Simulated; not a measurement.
**C4H9AlF2: trial inputs and their diagnosis**

Aim: try 3 inputs for C4H9AlF2 as typed, read how each ends, and find what has to change.

Method: the settings change from run to run; program: unnamed code, Gaussian basis.

### 1 The geometry

The structure was relaxed beforehand with PBE0-D4 in a triple-zeta def2 set.

SMILES `C[C](C)(C)[Al]([F])[F]`, 16 atoms, charge 0, spin multiplicity 1.

Atoms are counted from 1 here; the program's logs count them from 0.

Bond lengths: C1–C2 1.532 Å, C1–H8 1.099 Å, C1–H9 1.094 Å, C1–H10 1.094 Å, C2–C3 1.527 Å, C2–C4 1.532 Å, C2–Al5 1.960 Å, C3–H11 1.093 Å, C3–H12 1.098 Å, C3–H13 1.093 Å, C4–H14 1.094 Å, C4–H15 1.099 Å, C4–H16 1.094 Å, Al5–F6 1.647 Å, Al5–F7 1.646 Å. Angles: C2–C1–H8 109.7°, C2–C1–H9 112.3°, C2–C1–H10 112.4°, H8–C1–H9 107.3°, H8–C1–H10 107.0°, H9–C1–H10 108.0°, C1–C2–C3 109.6°, C1–C2–C4 108.8°, C1–C2–Al5 108.7°, C3–C2–C4 109.7°, C3–C2–Al5 111.1°, C4–C2–Al5 108.9°, C2–C3–H11 112.2°, C2–C3–H12 109.9°, C2–C3–H13 112.2°, H11–C3–H12 107.4°, H11–C3–H13 107.4°, H12–C3–H13 107.4° and more.

Coordinates:

| atom | x (Å) | y (Å) | z (Å) |
| --- | --- | --- | --- |
| C1 | 0.35846 | 0.68495 | 1.31469 |
| C2 | 0.01293 | -0.01757 | -0.00226 |
| C3 | 1.06903 | -1.07641 | -0.31166 |
| C4 | -1.35922 | -0.68329 | 0.13971 |
| Al5 | -0.07842 | 1.32631 | -1.42632 |
| F6 | -1.16530 | 2.56054 | -1.34550 |
| F7 | 0.90124 | 1.30401 | -2.74880 |
| H8 | 0.36515 | -0.04666 | 2.13421 |
| H9 | -0.36984 | 1.45801 | 1.57582 |
| H10 | 1.34945 | 1.14900 | 1.29190 |
| H11 | 0.85467 | -1.61665 | -1.23767 |
| H12 | 1.10502 | -1.81620 | 0.49939 |
| H13 | 2.06989 | -0.64709 | -0.40767 |
| H14 | -1.64771 | -1.23872 | -0.75809 |
| H15 | -1.33781 | -1.40276 | 0.96961 |
| H16 | -2.15034 | 0.03992 | 0.35683 |

### 2 Input 1

File in.yaml:

```yaml
crystal:
  periodic: [false, false, false]
  atoms:
    - {symbol: C, position_ang: [0.376378, 0.719194, 1.380426]}
    - {symbol: C, position_ang: [0.013580, -0.018444, -0.002374]}
    - {symbol: C, position_ang: [1.122483, -1.130226, -0.327238]}
    - {symbol: C, position_ang: [-1.427182, -0.717455, 0.146699]}
    - {symbol: Al, position_ang: [-0.082347, 1.392626, -1.497639]}
    - {symbol: F, position_ang: [-1.223562, 2.688571, -1.412775]}
    - {symbol: F, position_ang: [0.946300, 1.369215, -2.886235]}
    - {symbol: H, position_ang: [0.383409, -0.048996, 2.240918]}
    - {symbol: H, position_ang: [-0.388332, 1.530914, 1.654609]}
    - {symbol: H, position_ang: [1.416918, 1.206447, 1.356499]}
    - {symbol: H, position_ang: [0.897402, -1.697480, -1.299548]}
    - {symbol: H, position_ang: [1.160276, -1.907014, 0.524359]}
    - {symbol: H, position_ang: [2.173380, -0.679440, -0.428050]}
    - {symbol: H, position_ang: [-1.730097, -1.300655, -0.795999]}
    - {symbol: H, position_ang: [-1.404698, -1.472901, 1.018091]}
    - {symbol: H, position_ang: [-2.257851, 0.041912, 0.374668]}
basis:
  gaussian: {orbitals: def2-TZVPP}
total_charge: 1
magnetization: {spin_polarized: true, initial_magnetization: 2}
hamiltonian: {xc: {name: HF}}
correlation: {method: mp2}
```

On the command line:

```
$ dft run in.yaml --threads 4 --pin off --events-out ev --progress --plain --max-ram 11315MiB
```

What it wrote:

```text
Error: a molecule whose nuclei and cores have a total charge of 64 cannot have a net charge of 1 together with 2 unpaired electrons
```

It took 0.05 s on 4 threads of Arm Neoverse V1, shared host.

**Diagnosis.** The program refused the input. The number of unpaired electrons doesn't fit the electron count. Its coordinates are also moved off the relaxed structure (shortest distance 1.15 Å, against 1.09 Å), and have to be restored too. Fix: make charge and initial_magnetization agree: an even electron count takes an even number of unpaired electrons.

### 3 Input 2

File in.yaml:

```yaml
crystal:
  periodic: [false, false, false]
  atoms:
    - {symbol: C, position_ang: [0.358455, 0.684947, 1.314691]}
    - {symbol: C, position_ang: [0.012934, -0.017566, -0.002261]}
    - {symbol: C, position_ang: [1.069032, -1.076406, -0.311655]}
    - {symbol: C, position_ang: [-1.359221, -0.683290, 0.139713]}
    - {symbol: Al, position_ang: [-0.078425, 1.326311, -1.426322]}
    - {symbol: F, position_ang: [-1.165297, 2.560544, -1.345500]}
    - {symbol: F, position_ang: [0.901238, 1.304014, -2.748796]}
    - {symbol: H, position_ang: [0.365151, -0.046663, 2.134207]}
    - {symbol: H, position_ang: [-0.369840, 1.458014, 1.575818]}
    - {symbol: H, position_ang: [1.349446, 1.148998, 1.291904]}
    - {symbol: H, position_ang: [0.854669, -1.616647, -1.237665]}
    - {symbol: H, position_ang: [1.105025, -1.816204, 0.499389]}
    - {symbol: H, position_ang: [2.069886, -0.647085, -0.407667]}
    - {symbol: H, position_ang: [-1.647711, -1.238719, -0.758095]}
    - {symbol: H, position_ang: [-1.337808, -1.402763, 0.969611]}
    - {symbol: H, position_ang: [-2.150335, 0.039916, 0.356827]}
basis:
  gaussian: {orbitals: def2-TZVP, final_grid: {core_spheres: 1, valence_spheres: 1, degree: 1}}
hamiltonian: {xc: {name: PBE}}
output: {forces: true}
```

Launched as before.

What it wrote (excerpt; [...] marks lines left out):

```text
Functional definition: PBE
  name "PBE"
  cite "Perdew, Burke & Ernzerhof, Phys. Rev. Lett. 77, 3865 (1996) doi:10.1103/PhysRevLett.77.3865"
  parent pbe
[...]
1687 factors; their error is unknown
[...]
a density is far from that of the atoms, so the factors are made again for it
2798 factors; integrals over basis functions are off by at most 1.7e-4 eV
[...]
mean field -16577.24257600 eV, -609.2024282092 hartree, gradient 2.5e-5 eV, S^2 0.000000; 3 other end points of the search recorded, 0 dependent functions left out
[...]
reference -16577.24278806 eV, -609.2024360024 hartree; 32, 32 occupied and 245, 245 virtual orbitals, 2798 factors
Total energy: -16577.24278806 eV, -609.2024360024 hartree
Atom 0 at     0.358455     0.684947     1.314691 Å, force   103.781128    24.988251     9.595067 eV/Å
[...]
Atom 6 at     0.901238     1.304014    -2.748796 Å, force   -27.941583    23.434255   -27.034867 eV/Å
Atom 7 at     0.365151    -0.046663     2.134207 Å, force    16.482891   -14.697741    12.184007 eV/Å
Atom 8 at    -0.369840     1.458014     1.575818 Å, force   -55.829942     3.100751   -18.122824 eV/Å
Atom 9 at     1.349446     1.148998     1.291904 Å, force     6.609550    -5.909780    -2.901694 eV/Å
Atom 10 at     0.854669    -1.616647    -1.237665 Å, force    -4.261256    -7.590322     8.974305 eV/Å
Atom 11 at     1.105025    -1.816204     0.499389 Å, force    22.543705   -50.660168    27.892888 eV/Å
Atom 12 at     2.069886    -0.647085    -0.407667 Å, force    -3.491668    -8.761657     8.440158 eV/Å
Atom 13 at    -1.647711    -1.238719    -0.758095 Å, force    -2.014372    -1.050806    -0.361673 eV/Å
Atom 14 at    -1.337808    -1.402763     0.969611 Å, force    -4.735512   -28.852570     9.713676 eV/Å
Atom 15 at    -2.150335     0.039916     0.356827 Å, force    -7.532748    13.179098   -11.146864 eV/Å
Dipole moment:     0.588217    -1.162970     0.557820 e Å
```

Wall time 36 s (4 threads of Arm Neoverse V1, shared host); peak memory 1.1 GiB.

Diagnosis: It ended without an error, which proves nothing about the input. The integration grid is far too coarse. Its energy carries the error of the grid. Fix: drop final_grid and take the default grid.

### 4 Input 3

File in.yaml:

```yaml
crystal:
  periodic: [false, false, false]
  atoms:
    - {symbol: C, position_ang: [0.368721, 0.540735, 1.187626]}
    - {symbol: C, position_ang: [-0.116445, 0.029576, 0.009884]}
    - {symbol: C, position_ang: [1.182830, -1.279046, -0.515175]}
    - {symbol: C, position_ang: [-1.339805, -0.670034, 0.215040]}
    - {symbol: Al, position_ang: [0.073257, 1.288601, -1.452233]}
    - {symbol: F, position_ang: [-1.132538, 2.632663, -1.445792]}
    - {symbol: F, position_ang: [0.832825, 1.248492, -2.661807]}
    - {symbol: H, position_ang: [0.363052, 0.060139, 1.951720]}
    - {symbol: H, position_ang: [-0.322383, 1.362960, 1.260968]}
    - {symbol: H, position_ang: [1.348458, 1.068718, 1.285574]}
    - {symbol: H, position_ang: [0.915050, -1.575482, -1.256283]}
    - {symbol: H, position_ang: [1.069889, -1.824173, 0.404113]}
    - {symbol: H, position_ang: [2.102075, -0.568351, -0.454397]}
    - {symbol: H, position_ang: [-1.533999, -1.378682, -0.532831]}
    - {symbol: H, position_ang: [-1.318174, -1.297173, 1.073852]}
    - {symbol: H, position_ang: [-2.161716, 0.080811, 0.217737]}
basis:
  gaussian: {orbitals: def2-TZVPD}
hamiltonian: {xc: {name: wB97X-V}}
relax: {f_tol: 0.0001, max_steps: 2}
output: {forces: true}
```

The command is unchanged.

What it wrote:

```text
Functional definition: wB97X-V
  name "wB97X-V"
  cite "Mardirossian & Head-Gordon, Phys. Chem. Chem. Phys. 16, 9904 (2014) doi:10.1039/C3CP54374A"
  cite "Becke, J. Chem. Phys. 107, 8554 (1997) doi:10.1063/1.475007"
  cite "Vydrov & Van Voorhis, J. Chem. Phys. 133, 244103 (2010) doi:10.1063/1.3521275"
  parameter omega = 0.3/bohr
  parameter cx = 0.167
  parameter cx1 = 0.603
  parameter cx2 = 1.194
  parameter css0 = 0.556
  parameter css1 = -0.257
  parameter cos0 = 1.219
  parameter cos1 = -1.850
  parameter b = 6.0
  parameter c = 0.01
  exchange = spin_sum(e_x_unif_sr(omega)*poly(b97_u_x, 1 - cx, cx1, cx2)) + cx*exact_x_sr(omega) + exact_x_lr(omega)
  correlation = spin_sum(e_c_pw_same_spin*poly(b97_u_same, css0, css1))
      + integral(e_c_pw_opposite_spin*poly(b97_u_opposite, cos0, cos1)) + vv10(b, c)
1822 factors; their error is unknown
783 factors; integrals over basis functions are off by at most 4.5e-7 eV
mean field evaluation 1: about -16313.6242 eV, gradient 7.4e1 eV
mean field evaluation 2: about -16316.2639 eV, gradient 7.1e1 eV
mean field evaluation 4: about -16323.8238 eV, gradient 2.8e0 eV
mean field evaluation 8: about -16323.8467 eV, gradient 6.6e-2 eV
mean field evaluation 16: about -16323.8291 eV, gradient 2.6e-4 eV
mean field -16323.82908790 eV, -599.8896542916 hartree, gradient 7.4e-5 eV, S^2 0.000000; 0 other end points of the search recorded, 0 dependent functions left out
the calculation of the forces begins
reference -16323.82908461 eV, -599.8896541706 hartree; 32, 32 occupied and 320, 320 virtual orbitals, 1822 factors
relax step   1: F+E_penalty+E_count = -16323.82908790 eV  Δ(F+E_penalty+E_count) = +0.000e0 eV  max|allowed force component| = 1.722e1 eV/Å  Δτ_max = 0.0000 Å  (34 SCF iters, accepted)
these checks for a lower state are left out or cut short: starts, cluster_reference, orbital_swaps, neighbouring_geometries, increment
1822 factors; their error is unknown
783 factors; integrals over basis functions are off by at most 4.4e-7 eV
mean field -16329.16360228 eV, -600.0856940791 hartree, gradient 2.2e-5 eV, S^2 0.000000; 0 other end points of the search recorded, 0 dependent functions left out
the calculation of the forces begins
reference -16329.16359903 eV, -600.0856939597 hartree; 32, 32 occupied and 320, 320 virtual orbitals, 1822 factors
relax step   2: F+E_penalty+E_count = -16329.16360228 eV  Δ(F+E_penalty+E_count) = -5.335e0 eV  max|allowed force component| = 4.326e0 eV/Å  Δτ_max = 0.1945 Å  (39 SCF iters, accepted)
Error: geometry relaxation did not converge after 2 steps: max|allowed force component| = 4.33e0 eV/Å (threshold 1.0e-4). Raise `relax.max_steps` over both its present limit and 2, loosen `relax.f_tol`, or start from a geometry closer to equilibrium. Where this run's directory can be resumed (`checkpoint.write`), a resume goes on for up to `relax.max_steps` more
```

Wall time 74 s (4 threads of Arm Neoverse V1, shared host); peak memory 2.3 GiB.

**Diagnosis.** It stopped unconverged. The relaxation is allowed too few steps for its threshold. The start was also shaken off the relaxed geometry, so there is far to go. Fix: raise relax.max_steps.

### 5 How the tries ended

| input | level | ended | cause | time |
| --- | --- | --- | --- | --- |
| 1 | MP2/def2-TZVPP | refused | the number of unpaired electrons doesn't fit the electron count | 0.05 s |
| 2 | PBE/def2-TZVP | converged | the integration grid is far too coarse | 36 s |
| 3 | wB97X-V/def2-TZVPD | not converged | the relaxation is allowed too few steps for its threshold | 74 s |

**Reading.** 1 refused, 1 converged, 1 not converged. A refusal costs next to no computing time. The dangerous case is the input that converges on a wrong geometry, charge, spin, basis or grid: often only a look at the input shows it.
